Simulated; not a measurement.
# MoTe2 (P6_3/mmc): from the listed cell to zero pressure, part 4 of 4

Where does the pressure of MoTe2 (P6_3/mmc) vanish?

DFT r²SCAN, scalar-relativistic, plane waves, PAW. Earlier steps stand in the parts before. The runs add the D3(BJ) dispersion term to the functional named.

### Step 6. A new volume, run 5

File input.yaml:

```yaml
crystal:
  lattice:
    - [3.5456908518, 0.0, 0.0]
    - [-1.7728454259, 3.0706583516, 0.0]
    - [0.0, 0.0, 14.0417325424]
  atoms:
    - { symbol: Te, position: [0.3333333333, 0.6666666667, 0.622261152] }
    - { symbol: Te, position: [0.6666666667, 0.3333333333, 0.122261152] }
    - { symbol: Te, position: [0.3333333333, 0.6666666667, 0.877738848] }
    - { symbol: Te, position: [0.6666666667, 0.3333333333, 0.377738848] }
    - { symbol: Mo, position: [0.3333333333, 0.6666666667, 0.25] }
    - { symbol: Mo, position: [0.6666666667, 0.3333333333, 0.75] }
basis:
  ecutwfc: 500
  ecutrho_ratio: 4
kpoints:
  mp_grid: { grid: [10, 10, 2] }
hamiltonian:
  xc: r2scan
  dispersion: d3bj
scf:
  occupations: { method: gaussian, width: 0.05 }
output:
  forces: true
  stress: true
  eigenvalues: true
relax:
  f_tol: 0.01
  max_steps: 40
  cell: { stress_tol: 0.1, fix: [volume] }
```

Started as:

```console
$ dft run input.yaml --threads 4 --pin off --max-ram 10240MiB --backend cpu --events-out ev --progress --plain --runs-dir out
```

The program printed:

```text
Warning: the engine holds no damping parameters fitted to this dispersion correction and functional, so the run takes those fitted to r2scan beside the three-body term, which d3bj leaves out (hamiltonian.dispersion, under Limitations)
Warning: RAYON_NUM_THREADS=4 ignored (pool sized by the plan → 4); use --threads N
Engine: dft, aarch64-unknown-linux-gnu
Pseudopotentials: kind: paw
Pseudopotential: Te, paw, valence charge 16, recommended cutoff 500 eV (meta_gga), Te.paw
Pseudopotential: Mo, paw, valence charge 14, recommended cutoff 500 eV (meta_gga), Mo.paw
Functional definition: r2SCAN
  parameter k0 = 0.174
  parameter k1 = 0.065
  parameter a1 = 4.9479
  exchange = r2scan_x(k0 = k0, k1 = k1, a1 = a1)
  correlation = r2scan_c
Crystal: 6 atoms, lattice volume = 152.881 Å³
Basis set: ecut = 500 eV, 3915 PW (Γ), exchange–correlation on 108×108×432 points (64 copies of the dense FFT grid, shifted against one another)
Bands: 56, of which v1, the nominal top of the filled ones, is band 46 counted from 1 (45 counted from 0)
Symmetry: 24 space group operations
Space group: P63/mmc (ITA 194), of the structure as read, at distance tolerance 5.3e-5 Å
k-points: 28 of 200
Non-local potential: Te, projectors of the file, l = 0: 2, l = 1: 2, l = 2: 2, l = 3: 2
Non-local potential: Mo, projectors of the file, l = 0: 3, l = 1: 2, l = 2: 2, l = 3: 1
PAW form: soft (Blöchl's): semilocal exchange-correlation on the pseudo side does not see the compensation charge
PAW frozen core: Te, regenerated for the run's functional (the file was generated under x = pbe(κ = 0.804, μ = 0.2195149727645171), c = pbe(β = 0.06672455060314922))
PAW frozen core: Mo, regenerated for the run's functional (the file was generated under x = pbe(κ = 0.804, μ = 0.2195149727645171), c = pbe(β = 0.06672455060314922))
PAW one-centre angular grid: Te, 590 points (default); XC on 160 Gauss nodes
PAW one-centre angular grid: Mo, 590 points (default); XC on 160 Gauss nodes
Initial density: superposition of atomic densities (neutral atoms: chi_scale 0, normalization atom), corrected by the library's trained network
Initial wavefunctions: pseudopotential atomic-orbital guess
Functional: x = r2scan, c = r2scan; τ floored in thin density (d = 2e-4 eV/Å³)
SCF iter   1: F=—  HF=-37917.681498 eV  |F-HF|=—  |Δ(HF+E_count)|=         —  Δρ=8.56e-3  dr2=2.21e-1  dr2_τ=3.97e-2  ethr=1.77e-3  ⟨swp⟩=7.6  Hψ=6231  notcnv=0  defer=1
preconditioner: auto → Resta (q_TF=auto, 2.507 Å⁻¹)  ε∞=6.2  [insulator: Δε(μ)=0.831 eV  Ē_g=7.867 eV  σ=0.050 eV  W_gap=1.00  n_scr=52 (ndim 8)  ℏωp=18.0 eV  f_vac=0.024  D(μ)=0.00/eV (n_scr^D=0)  ε∞_Penn≈6.2]
SCF iter   2: F=—  HF=-37917.738188 eV  |F-HF|=—  |Δ(HF+E_count)|=   5.67e-2  Δρ=4.58e-3  dr2=4.19e-2  dr2_τ=1.21e-2  ethr=2.40e-4  ⟨swp⟩=2.9  Hψ=2576  notcnv=0  defer=81
SCF iter   3: F=—  HF=-37917.738639 eV  |F-HF|=—  |Δ(HF+E_count)|=   4.51e-4  Δρ=2.64e-3  dr2=4.41e-3  dr2_τ=2.71e-4  ethr=4.55e-5  ⟨swp⟩=2.0  Hψ=1793  notcnv=0  defer=81
SCF iter   4: F=—  HF=-37917.743926 eV  |F-HF|=—  |Δ(HF+E_count)|=   5.29e-3  Δρ=2.58e-4  dr2=8.72e-5  dr2_τ=7.44e-6  ethr=4.79e-6  ⟨swp⟩=2.0  Hψ=2159  notcnv=0  defer=81
SCF iter   5: F=—  HF=-37917.744076 eV  |F-HF|=—  |Δ(HF+E_count)|=   1.50e-4  Δρ=7.49e-5  dr2=7.90e-6  dr2_τ=2.67e-7  ethr=9.47e-8  ⟨swp⟩=2.5  Hψ=2551  notcnv=0  defer=81
SCF iter   6: F=—  HF=-37917.744083 eV  |F-HF|=—  |Δ(HF+E_count)|=   7.36e-6  Δρ=1.76e-5  dr2=6.33e-7  dr2_τ=1.91e-8  ethr=8.58e-9  ⟨swp⟩=2.0  Hψ=1991  notcnv=0  defer=81
SCF iter   7: F=-37917.744084 eV  HF=-37917.744084 eV  |F-HF|=1.93e-8  |Δ(HF+E_count)|=   6.92e-7  Δρ=4.65e-6  dr2=2.93e-8  dr2_τ=2.13e-9  ethr=1.09e-10  ⟨swp⟩=11.6  Hψ=7033  notcnv=0
SCF 1 converged in 7 iterations: F = -37917.744084 eV  dr2 = 2.93e-8
relax step   1: F+E_penalty+E_count = -37917.74408371 eV  Δ(F+E_penalty+E_count) = +0.000e0 eV  max|allowed force component| = 6.010e-2 eV/Å  Δτ_max = 0.0000 Å  P = -0.423 GPa  Ω = 152.881 Å³  fix = [volume]  reactions: volume -0.423 GPa  (7 SCF iters, dr2 threshold 1.00e-7 eV, accepted)
Basis set: ecut = 500 eV, 3903 PW (Γ), exchange–correlation on 108×108×432 points (64 copies of the dense FFT grid, shifted against one another)
Initial density: handed on by an earlier stage of this run
Initial wavefunctions: those handed on with the density
iter 1 solved again at ethr=8.89e-6 eV; its pass at ethr=3.10e-3 eV (dr2=8.18e-3 eV) is discarded
SCF iter   1: F=—  HF=-37917.721772 eV  |F-HF|=—  |Δ(HF+E_count)|=         —  Δρ=1.74e-3  dr2=9.22e-3  dr2_τ=2.47e-2  ethr=8.89e-6  ⟨swp⟩=2.1  Hψ=7721  notcnv=0
preconditioner: auto → Resta (q_TF=auto, 2.507 Å⁻¹)  ε∞=6.2  [insulator: Δε(μ)=0.881 eV  Ē_g=7.875 eV  σ=0.050 eV  W_gap=1.00  n_scr=52 (ndim 8)  ℏωp=18.0 eV  f_vac=0.028  D(μ)=0.00/eV (n_scr^D=0)  ε∞_Penn≈6.2]
SCF iter   2: F=—  HF=-37917.740777 eV  |F-HF|=—  |Δ(HF+E_count)|=   1.90e-2  Δρ=9.00e-4  dr2=1.14e-3  dr2_τ=3.82e-4  ethr=8.89e-6  ⟨swp⟩=2.0  Hψ=2473  notcnv=0
SCF iter   3: F=—  HF=-37917.740891 eV  |F-HF|=—  |Δ(HF+E_count)|=   1.14e-4  Δρ=5.50e-4  dr2=3.81e-4  dr2_τ=1.29e-5  ethr=1.24e-6  ⟨swp⟩=2.1  Hψ=1761  notcnv=0
SCF iter   4: F=—  HF=-37917.740979 eV  |F-HF|=—  |Δ(HF+E_count)|=   8.86e-5  Δρ=1.98e-4  dr2=5.08e-5  dr2_τ=3.01e-6  ethr=4.15e-7  ⟨swp⟩=2.1  Hψ=1784  notcnv=0
SCF iter   5: F=—  HF=-37917.741085 eV  |F-HF|=—  |Δ(HF+E_count)|=   1.05e-4  Δρ=5.73e-5  dr2=6.13e-6  dr2_τ=7.80e-8  ethr=5.52e-8  ⟨swp⟩=3.0  Hψ=2930  notcnv=0
SCF iter   6: F=—  HF=-37917.741086 eV  |F-HF|=—  |Δ(HF+E_count)|=   1.21e-6  Δρ=1.33e-5  dr2=3.82e-7  dr2_τ=1.39e-8  ethr=6.66e-9  ⟨swp⟩=2.0  Hψ=2062  notcnv=0
SCF iter   7: F=-37917.741086 eV  HF=-37917.741086 eV  |F-HF|=1.89e-8  |Δ(HF+E_count)|=   1.05e-7  Δρ=3.85e-6  dr2=2.39e-8  dr2_τ=8.44e-10  ethr=2.45e-10  ⟨swp⟩=6.1  Hψ=5731  notcnv=0
SCF 2 converged in 7 iterations: F = -37917.741086 eV  dr2 = 2.39e-8
relax step   2: F+E_penalty+E_count = -37917.74108610 eV  Δ(F+E_penalty+E_count) = +2.998e-3 eV  max|allowed force component| = 1.697e-1 eV/Å  Δτ_max = 0.0237 Å  P = +0.776 GPa  Ω = 152.881 Å³  energy of the carried Pulay correction = +1.028e-17 eV  fix = [volume]  (7 SCF iters, dr2 threshold 2.26e-7 eV, rejected (line search))
Basis set: ecut = 500 eV, 3927 PW (Γ), exchange–correlation on 108×108×432 points (64 copies of the dense FFT grid, shifted against one another)
iter 1 solved again at ethr=4.73e-6 eV; its pass at ethr=3.10e-3 eV (dr2=4.36e-3 eV) is discarded
SCF iter   1: F=—  HF=-37917.739107 eV  |F-HF|=—  |Δ(HF+E_count)|=         —  Δρ=1.17e-3  dr2=3.94e-3  dr2_τ=1.11e-2  ethr=4.73e-6  ⟨swp⟩=2.2  Hψ=6964  notcnv=0
preconditioner: auto → Resta (q_TF=auto, 2.507 Å⁻¹)  ε∞=6.3  [insulator: Δε(μ)=0.866 eV  Ē_g=7.845 eV  σ=0.050 eV  W_gap=1.00  n_scr=52 (ndim 8)  ℏωp=18.0 eV  f_vac=0.025  D(μ)=0.00/eV (n_scr^D=0)  ε∞_Penn≈6.3]
SCF iter   2: F=—  HF=-37917.745408 eV  |F-HF|=—  |Δ(HF+E_count)|=   6.30e-3  Δρ=5.91e-4  dr2=4.62e-4  dr2_τ=1.60e-4  ethr=4.28e-6  ⟨swp⟩=2.0  Hψ=2452  notcnv=0
SCF iter   3: F=—  HF=-37917.745468 eV  |F-HF|=—  |Δ(HF+E_count)|=   5.99e-5  Δρ=3.64e-4  dr2=1.61e-4  dr2_τ=5.96e-6  ethr=5.03e-7  ⟨swp⟩=2.1  Hψ=1778  notcnv=0
SCF iter   4: F=—  HF=-37917.745507 eV  |F-HF|=—  |Δ(HF+E_count)|=   3.96e-5  Δρ=1.42e-4  dr2=2.49e-5  dr2_τ=1.15e-6  ethr=1.75e-7  ⟨swp⟩=1.7  Hψ=1665  notcnv=0
SCF iter   5: F=—  HF=-37917.745508 eV  |F-HF|=—  |Δ(HF+E_count)|=   2.62e-7  Δρ=3.86e-5  dr2=2.86e-6  dr2_τ=5.02e-8  ethr=2.71e-8  ⟨swp⟩=3.0  Hψ=2948  notcnv=0
SCF iter   6: F=—  HF=-37917.745603 eV  |F-HF|=—  |Δ(HF+E_count)|=   9.55e-5  Δρ=9.20e-6  dr2=1.92e-7  dr2_τ=9.04e-9  ethr=3.11e-9  ⟨swp⟩=2.0  Hψ=2055  notcnv=0
SCF iter   7: F=—  HF=-37917.745603 eV  |F-HF|=—  |Δ(HF+E_count)|=   3.66e-8  Δρ=2.21e-6  dr2=8.30e-9  dr2_τ=1.91e-10  ethr=2.09e-10  ⟨swp⟩=2.0  Hψ=2799  notcnv=0
SCF iter   8: F=—  HF=-37917.745603 eV  |F-HF|=—  |Δ(HF+E_count)|=   8.08e-9  Δρ=5.75e-7  dr2=4.27e-10  dr2_τ=1.82e-11  ethr=9.02e-12  ⟨swp⟩=2.0  Hψ=2072  notcnv=0
SCF iter   9: F=-37917.745603 eV  HF=-37917.745603 eV  |F-HF|=0.00e0  |Δ(HF+E_count)|=  3.86e-10  Δρ=1.06e-7  dr2=2.18e-11  dr2_τ=4.60e-13  ethr=1.00e-12  ⟨swp⟩=5.9  Hψ=5511  notcnv=0
SCF 3 converged in 9 iterations: F = -37917.745603 eV  dr2 = 2.18e-11
relax step   3: F+E_penalty+E_count = -37917.74560323 eV  Δ(F+E_penalty+E_count) = -1.520e-3 eV  max|allowed force component| = 1.656e-2 eV/Å  Δτ_max = 0.0071 Å  P = -0.113 GPa  Ω = 152.881 Å³  energy of the carried Pulay correction = +2.056e-17 eV  fix = [volume]  reactions: volume -0.113 GPa  (9 SCF iters, accepted)
iter 1 solved again at ethr=4.58e-8 eV; its pass at ethr=3.10e-3 eV (dr2=4.21e-5 eV) is discarded
SCF iter   1: F=—  HF=-37917.745484 eV  |F-HF|=—  |Δ(HF+E_count)|=         —  Δρ=1.20e-4  dr2=4.01e-5  dr2_τ=1.10e-4  ethr=4.58e-8  ⟨swp⟩=3.0  Hψ=7045  notcnv=0
preconditioner: auto → Resta (q_TF=auto, 2.507 Å⁻¹)  ε∞=6.3  [insulator: Δε(μ)=0.863 eV  Ē_g=7.843 eV  σ=0.050 eV  W_gap=1.00  n_scr=52 (ndim 8)  ℏωp=18.0 eV  f_vac=0.025  D(μ)=0.00/eV (n_scr^D=0)  ε∞_Penn≈6.3]
SCF iter   2: F=—  HF=-37917.745546 eV  |F-HF|=—  |Δ(HF+E_count)|=   6.22e-5  Δρ=5.98e-5  dr2=5.35e-6  dr2_τ=1.74e-6  ethr=4.36e-8  ⟨swp⟩=2.0  Hψ=2070  notcnv=0
SCF iter   3: F=—  HF=-37917.745646 eV  |F-HF|=—  |Δ(HF+E_count)|=   1.00e-4  Δρ=3.72e-5  dr2=1.61e-6  dr2_τ=5.20e-8  ethr=5.82e-9  ⟨swp⟩=1.9  Hψ=1671  notcnv=0
SCF iter   4: F=—  HF=-37917.745646 eV  |F-HF|=—  |Δ(HF+E_count)|=   3.99e-7  Δρ=1.18e-5  dr2=1.78e-7  dr2_τ=6.76e-9  ethr=1.75e-9  ⟨swp⟩=2.5  Hψ=1952  notcnv=0
SCF iter   5: F=-37917.745646 eV  HF=-37917.745646 eV  |F-HF|=2.26e-9  |Δ(HF+E_count)|=   4.50e-8  Δρ=2.80e-6  dr2=1.50e-8  dr2_τ=2.39e-10  ethr=1.86e-11  ⟨swp⟩=3.9  Hψ=6765  notcnv=0
SCF 4 converged in 5 iterations: F = -37917.745646 eV  dr2 = 1.50e-8
relax step   4: F+E_penalty+E_count = -37917.74564634 eV  Δ(F+E_penalty+E_count) = -4.311e-5 eV  max|allowed force component| = 4.184e-3 eV/Å  Δτ_max = 0.0017 Å  P = -0.020 GPa  Ω = 152.881 Å³  energy of the carried Pulay correction = +2.056e-17 eV  fix = [volume]  reactions: volume -0.020 GPa  (5 SCF iters, dr2 threshold 1.71e-8 eV, accepted)
Initial wavefunctions: pseudopotential atomic-orbital guess (no wavefunctions were taken with the density)
iter 1 solved again at ethr=1.12e-7 eV; its pass at ethr=3.10e-3 eV (dr2=1.03e-4 eV) is discarded
SCF iter   1: F=—  HF=-37917.745550 eV  |F-HF|=—  |Δ(HF+E_count)|=         —  Δρ=3.43e-5  dr2=5.81e-8  dr2_τ=1.18e-7  ethr=1.12e-7  ⟨swp⟩=4.1  Hψ=10526  notcnv=0
preconditioner: auto → Resta (q_TF=auto, 2.507 Å⁻¹)  ε∞=6.3  [insulator: Δε(μ)=0.863 eV  Ē_g=7.844 eV  σ=0.050 eV  W_gap=1.00  n_scr=52 (ndim 8)  ℏωp=18.0 eV  f_vac=0.025  D(μ)=0.00/eV (n_scr^D=0)  ε∞_Penn≈6.3]
SCF iter   2: F=—  HF=-37917.745658 eV  |F-HF|=—  |Δ(HF+E_count)|=   1.07e-4  Δρ=1.74e-5  dr2=1.92e-8  dr2_τ=1.27e-7  ethr=6.32e-11  ⟨swp⟩=3.0  Hψ=3176  notcnv=0
SCF iter   3: F=—  HF=-37917.745663 eV  |F-HF|=—  |Δ(HF+E_count)|=   4.88e-6  Δρ=2.06e-6  dr2=1.33e-8  dr2_τ=1.83e-9  ethr=2.09e-11  ⟨swp⟩=2.5  Hψ=2273  notcnv=0
SCF iter   4: F=—  HF=-37917.745663 eV  |F-HF|=—  |Δ(HF+E_count)|=   1.05e-8  Δρ=7.83e-7  dr2=4.76e-10  dr2_τ=2.04e-10  ethr=1.45e-11  ⟨swp⟩=2.0  Hψ=1953  notcnv=0
SCF iter   5: F=-37917.745663 eV  HF=-37917.745663 eV  |F-HF|=6.40e-10  |Δ(HF+E_count)|=   4.41e-9  Δρ=2.66e-7  dr2=7.52e-11  dr2_τ=2.11e-11  ethr=1.00e-12  ⟨swp⟩=6.3  Hψ=5370  notcnv=0
SCF 5 converged in 5 iterations: F = -37917.745663 eV  dr2 = 7.52e-11
relax step   5: F+E_penalty+E_count = -37917.74566266 eV  Δ(F+E_penalty+E_count) = -1.632e-5 eV  max|allowed force component| = 4.207e-3 eV/Å  Δτ_max = 0.0000 Å  P = -0.020 GPa  Ω = 152.881 Å³  fix = [volume]  reactions: volume -0.020 GPa  stress off target by 2.07e-2 GPa on what of the cell is left free  SCF on the basis re-selected at this cell (its energy is not comparable with the rows above)  (5 SCF iters)
basis re-selected at this cell: Δ(F+E_penalty+E_count) = -1.632e-5 eV, ΔP = +0.000 GPa vs the last step (what re-selecting the basis moved, of the pressure what is left beyond the Pulay correction that the steps carried, after the strain that the cell walked since its last selection, with what the two solves' SCF thresholds leave and, on support functions, any second-order correction that the steps lacked; it is no measure of the basis error at this ecutwfc). This SCF's stress stands 2.07e-2 GPa from its target on what of the cell is left free (relax.cell.stress_tol is 1.00e-1 GPa) and its largest allowed force component is 4.21e-3 eV/Å (relax.f_tol is 1.00e-2 eV/Å): within both
SCF converged after 5 iterations
Free energy (F): -37917.745663 eV
Harris-Foulkes:  -37917.745663 eV  (|F-HF|=6.40e-10)
Internal energy: -37917.745663 eV  (E = F + TS)
E sigma→0 (E₀):  -37917.745663 eV
Fermi energy:    12.459535 eV
--- Per-component energies (eV) ---
  E_band       = -1250.955230
  E_kinetic    = 1606.076167
  E_local      = -7649.938359  (includes V_loc(G=0)·N_el)
  E_nonlocal   = -953.543785
  E_hartree    = 4251.838468
  E_xc         = -818.977111
  E_vxc        = -960.443058  (∫ρ·V_xc dr)
  E_paw        = -25182.374911  (= ΣΔE_a)
  E_vpaw       = -1857.775130  (= ΣTr[D̂ρ^β])
  E_aug_tail   = -0.000150  (compensation charges beyond the density's cutoff)
  E_vtau       = 60.992208  (kinetic-family band-sum trace: ∫τ·v_τ [+ j·A + Jᵃ·Aᵃ] dr)
  E_ewald      = -9170.043370
  E_disp       = -1.479627  (pairwise vdW)
  E_core_change = 0.697015  (= ΣΔE_core)
  E_smearing   = -0.000000  (= −TS)
  E_closure    = 0.000000  (closes the sum)
  Σ components = -37917.745663   (vs F -37917.745663, Δ=0.00e0)
--- Forces (eV/Å), atoms counted from 1 ---
  atom   1  Te    -0.00000000     0.00000000    -0.00420736
  atom   2  Te     0.00000000    -0.00000000    -0.00420736
  atom   3  Te    -0.00000000     0.00000000     0.00420736
  atom   4  Te    -0.00000000    -0.00000000     0.00420736
  atom   5  Mo     0.00000000     0.00000000     0.00000000
  atom   6  Mo    -0.00000000    -0.00000000    -0.00000000
  max |Σ_I F_I| component: 1.16e-17 eV/Å
--- Stress (GPa, compression-positive) ---
       -0.030567      -0.000000      -0.000000
       -0.000000      -0.030567       0.000000
       -0.000000       0.000000       0.000416
  P = ⅓ Tr σ = -0.0202 GPa (-0.202 kbar)
--- Band table (eV; the first three rows and the last of 28) ---
  k-point 0: bands = ["-50.7777", "-50.7777", "-25.5815", "-25.5815", "-25.5812", "-25.5812", "-25.5626", "-25.5626", "-25.5624", "-25.5624", "-25.5078", "-25.5078", "-25.5065", "-25.5065", "-25.4940", "-25.4940", "-25.4928", "-25.4928", "-25.4804", "-25.4790", "-25.4697", "-25.4683", "-24.1942", "-24.1942", "-24.0568", "-24.0568", "-24.0567", "-24.0567", "-1.4865", "-1.2055", "-0.5316", "-0.0776", "5.9758", "7.2015", "8.9389", "10.0442", "10.0442", "10.0591", "10.0591", "10.8554", "10.8554", "10.8881", "10.8881", "11.0347", "11.5571", "12.0304", "15.0078", "15.0078", "15.1235", "15.1235", "15.2637", "15.2637", "15.4900", "15.4900", "18.2632", "18.6897"]
  k-point 1: bands = ["-50.7777", "-50.7777", "-25.5813", "-25.5813", "-25.5813", "-25.5813", "-25.5625", "-25.5625", "-25.5625", "-25.5625", "-25.5071", "-25.5071", "-25.5071", "-25.5071", "-25.4934", "-25.4934", "-25.4934", "-25.4934", "-25.4798", "-25.4798", "-25.4690", "-25.4690", "-24.1942", "-24.1942", "-24.0567", "-24.0567", "-24.0567", "-24.0567", "-1.3730", "-1.3730", "-0.2805", "-0.2805", "6.4602", "6.4602", "9.9765", "9.9765", "10.0515", "10.0515", "10.0515", "10.0515", "10.8718", "10.8718", "10.8718", "10.8718", "11.9173", "11.9173", "15.0446", "15.0446", "15.0446", "15.0446", "15.3975", "15.3975", "15.3975", "15.3975", "18.5631", "18.5631"]
  k-point 2: bands = ["-50.7768", "-50.7768", "-25.5799", "-25.5796", "-25.5791", "-25.5788", "-25.5651", "-25.5649", "-25.5605", "-25.5603", "-25.5088", "-25.5083", "-25.5074", "-25.5071", "-25.4975", "-25.4963", "-25.4942", "-25.4930", "-25.4794", "-25.4782", "-25.4684", "-25.4672", "-24.1856", "-24.1856", "-24.0711", "-24.0711", "-24.0591", "-24.0591", "-1.3406", "-1.0613", "-0.4258", "0.0161", "6.1342", "7.3503", "8.8442", "9.7273", "9.7559", "10.1563", "10.1797", "10.3454", "10.6600", "10.7019", "10.8560", "11.0625", "11.7866", "11.8802", "14.5940", "14.6500", "14.6847", "14.7838", "14.9366", "15.0908", "15.2099", "15.2891", "18.7779", "19.2536"]
  k-point 27: bands = ["-50.7670", "-50.7670", "-25.5937", "-25.5937", "-25.5635", "-25.5635", "-25.5513", "-25.5513", "-25.5488", "-25.5488", "-25.5292", "-25.5292", "-25.5137", "-25.5137", "-25.5002", "-25.5002", "-25.4990", "-25.4990", "-25.4740", "-25.4740", "-25.4557", "-25.4557", "-24.1847", "-24.1847", "-24.1218", "-24.1218", "-24.0981", "-24.0981", "1.0173", "1.0173", "1.2956", "1.2956", "7.0050", "7.0050", "7.1365", "7.1365", "8.1428", "8.1428", "8.3152", "8.3152", "9.0908", "9.0908", "9.9819", "9.9819", "11.7521", "11.7521", "13.1341", "13.1341", "13.8594", "13.8594", "14.3812", "14.3812", "15.9281", "15.9281", "17.3184", "17.3184"]
--- Relaxed structure (4 steps of the walk, 3 accepted, 1 SCFs on fresh bases) ---
  F+E_penalty+E_count = -37917.74566266 eV   max|allowed force component| = 4.207e-3 eV/Å   (the final SCF, on the basis selected at the relaxed cell)
  cell:  # Å, volume = 152.8808 Å³
    - [3.537635703664716, 0.0, -1.702795139131771e-34]
    - [-1.768817851832358, 3.0636823887084828, 1.2937538322342612e-19]
    - [-6.743451394287745e-34, 5.916172757675576e-19, 14.105751010066841]
  atoms:
    - { symbol: Te, position: [0.3333333333333333, 0.6666666666666666, 0.6228877218253243] }
    - { symbol: Te, position: [0.6666666666666666, 0.3333333333333333, 0.12288772182532431] }
    - { symbol: Te, position: [0.3333333333333333, 0.6666666666666666, 0.8771122781746759] }
    - { symbol: Te, position: [0.6666666666666666, 0.3333333333333333, 0.3771122781746757] }
    - { symbol: Mo, position: [0.3333333333333333, 0.6666666666666666, 0.25] }
    - { symbol: Mo, position: [0.6666666666666666, 0.3333333333333333, 0.7500000000000001] }
```

It took 34 s on 4 threads of Arm Neoverse V1, shared host; peak memory 0.97 GiB.

Step by step:

| step | energy from step 1 (meV/atom) | largest force component (eV/Å) | pressure (GPa) | volume (Å³/atom) |
| --- | --- | --- | --- | --- |
| 1 | 0.0 | 0.060 | -0.42 | 25.480 |
| 2 | 0.5 | 0.170 | 0.78 | 25.480 |
| 3 | -0.3 | 0.017 | -0.11 | 25.480 |
| 4 | -0.3 | 0.004 | -0.02 | 25.480 |
| 5 | -0.3 | 0.004 | -0.02 | 25.480 |

Step 1 is the start. Step 2 was tried and not accepted. Step 5 repeats the geometry before it on a plane-wave basis chosen anew for the final cell, which leaves the energy as it was.

Read off: volume 25.480 Å³/atom, pressure -0.02 GPa, gap on the mesh 0.86 eV.

### Step 7. The runs together

| run | functional | volume (Å³/atom) | pressure (GPa) | energy from the first of its functional (meV/atom) | k mesh |
| --- | --- | --- | --- | --- | --- |
| 1 | PBE | 24.141 | -0.06 | 0.0 | 6×6×2 |
| 2 | r2SCAN | 24.141 | 2.45 | 0.0 | 10×10×2 |
| 3 | r2SCAN | 24.536 | 1.55 | -4.8 | 10×10×2 |
| 4 | r2SCAN | 25.309 | 0.26 | -8.8 | 10×10×2 |
| 5 | r2SCAN | 25.480 | -0.02 | -9.0 | 10×10×2 |

The functional changes along the chain: a cheaper one finds the volume first.

### Step 8. Outcome

This closing draws on all 4 parts. Changes of volume or cell count from the first structure of part 1.

| quantity | value |
| --- | --- |
| volume | 25.480 Å³/atom |
| pressure | -0.02 GPa |
| conventional cell | a = 3.538 Å, b = 3.538 Å, c = 14.106 Å, α = 90.00°, β = 90.00°, γ = 120.00° |
| gap on the mesh | 0.86 eV |

What this shows: The volume went from 24.96 to 25.48 Å³/atom (+2.1 %), where 0.02 GPa is left. Against the measured lattice constant a of MoTe2, 3.52085 Å (quoted in “MBE growth of 2H-MoTe2 and 1T'-MoTe2 on 3D substrates”, 2017, arxiv:1705.00651), the calculated 3.538 Å is off by +0.5 %. The calculation has no thermal expansion or zero-point motion.

These are semilocal Kohn-Sham gaps, which aren't the measured quantity. Such gaps usually fall short of the measured ones; spin-orbit coupling, left out here, narrows gaps with Te, so the two errors partly cancel.
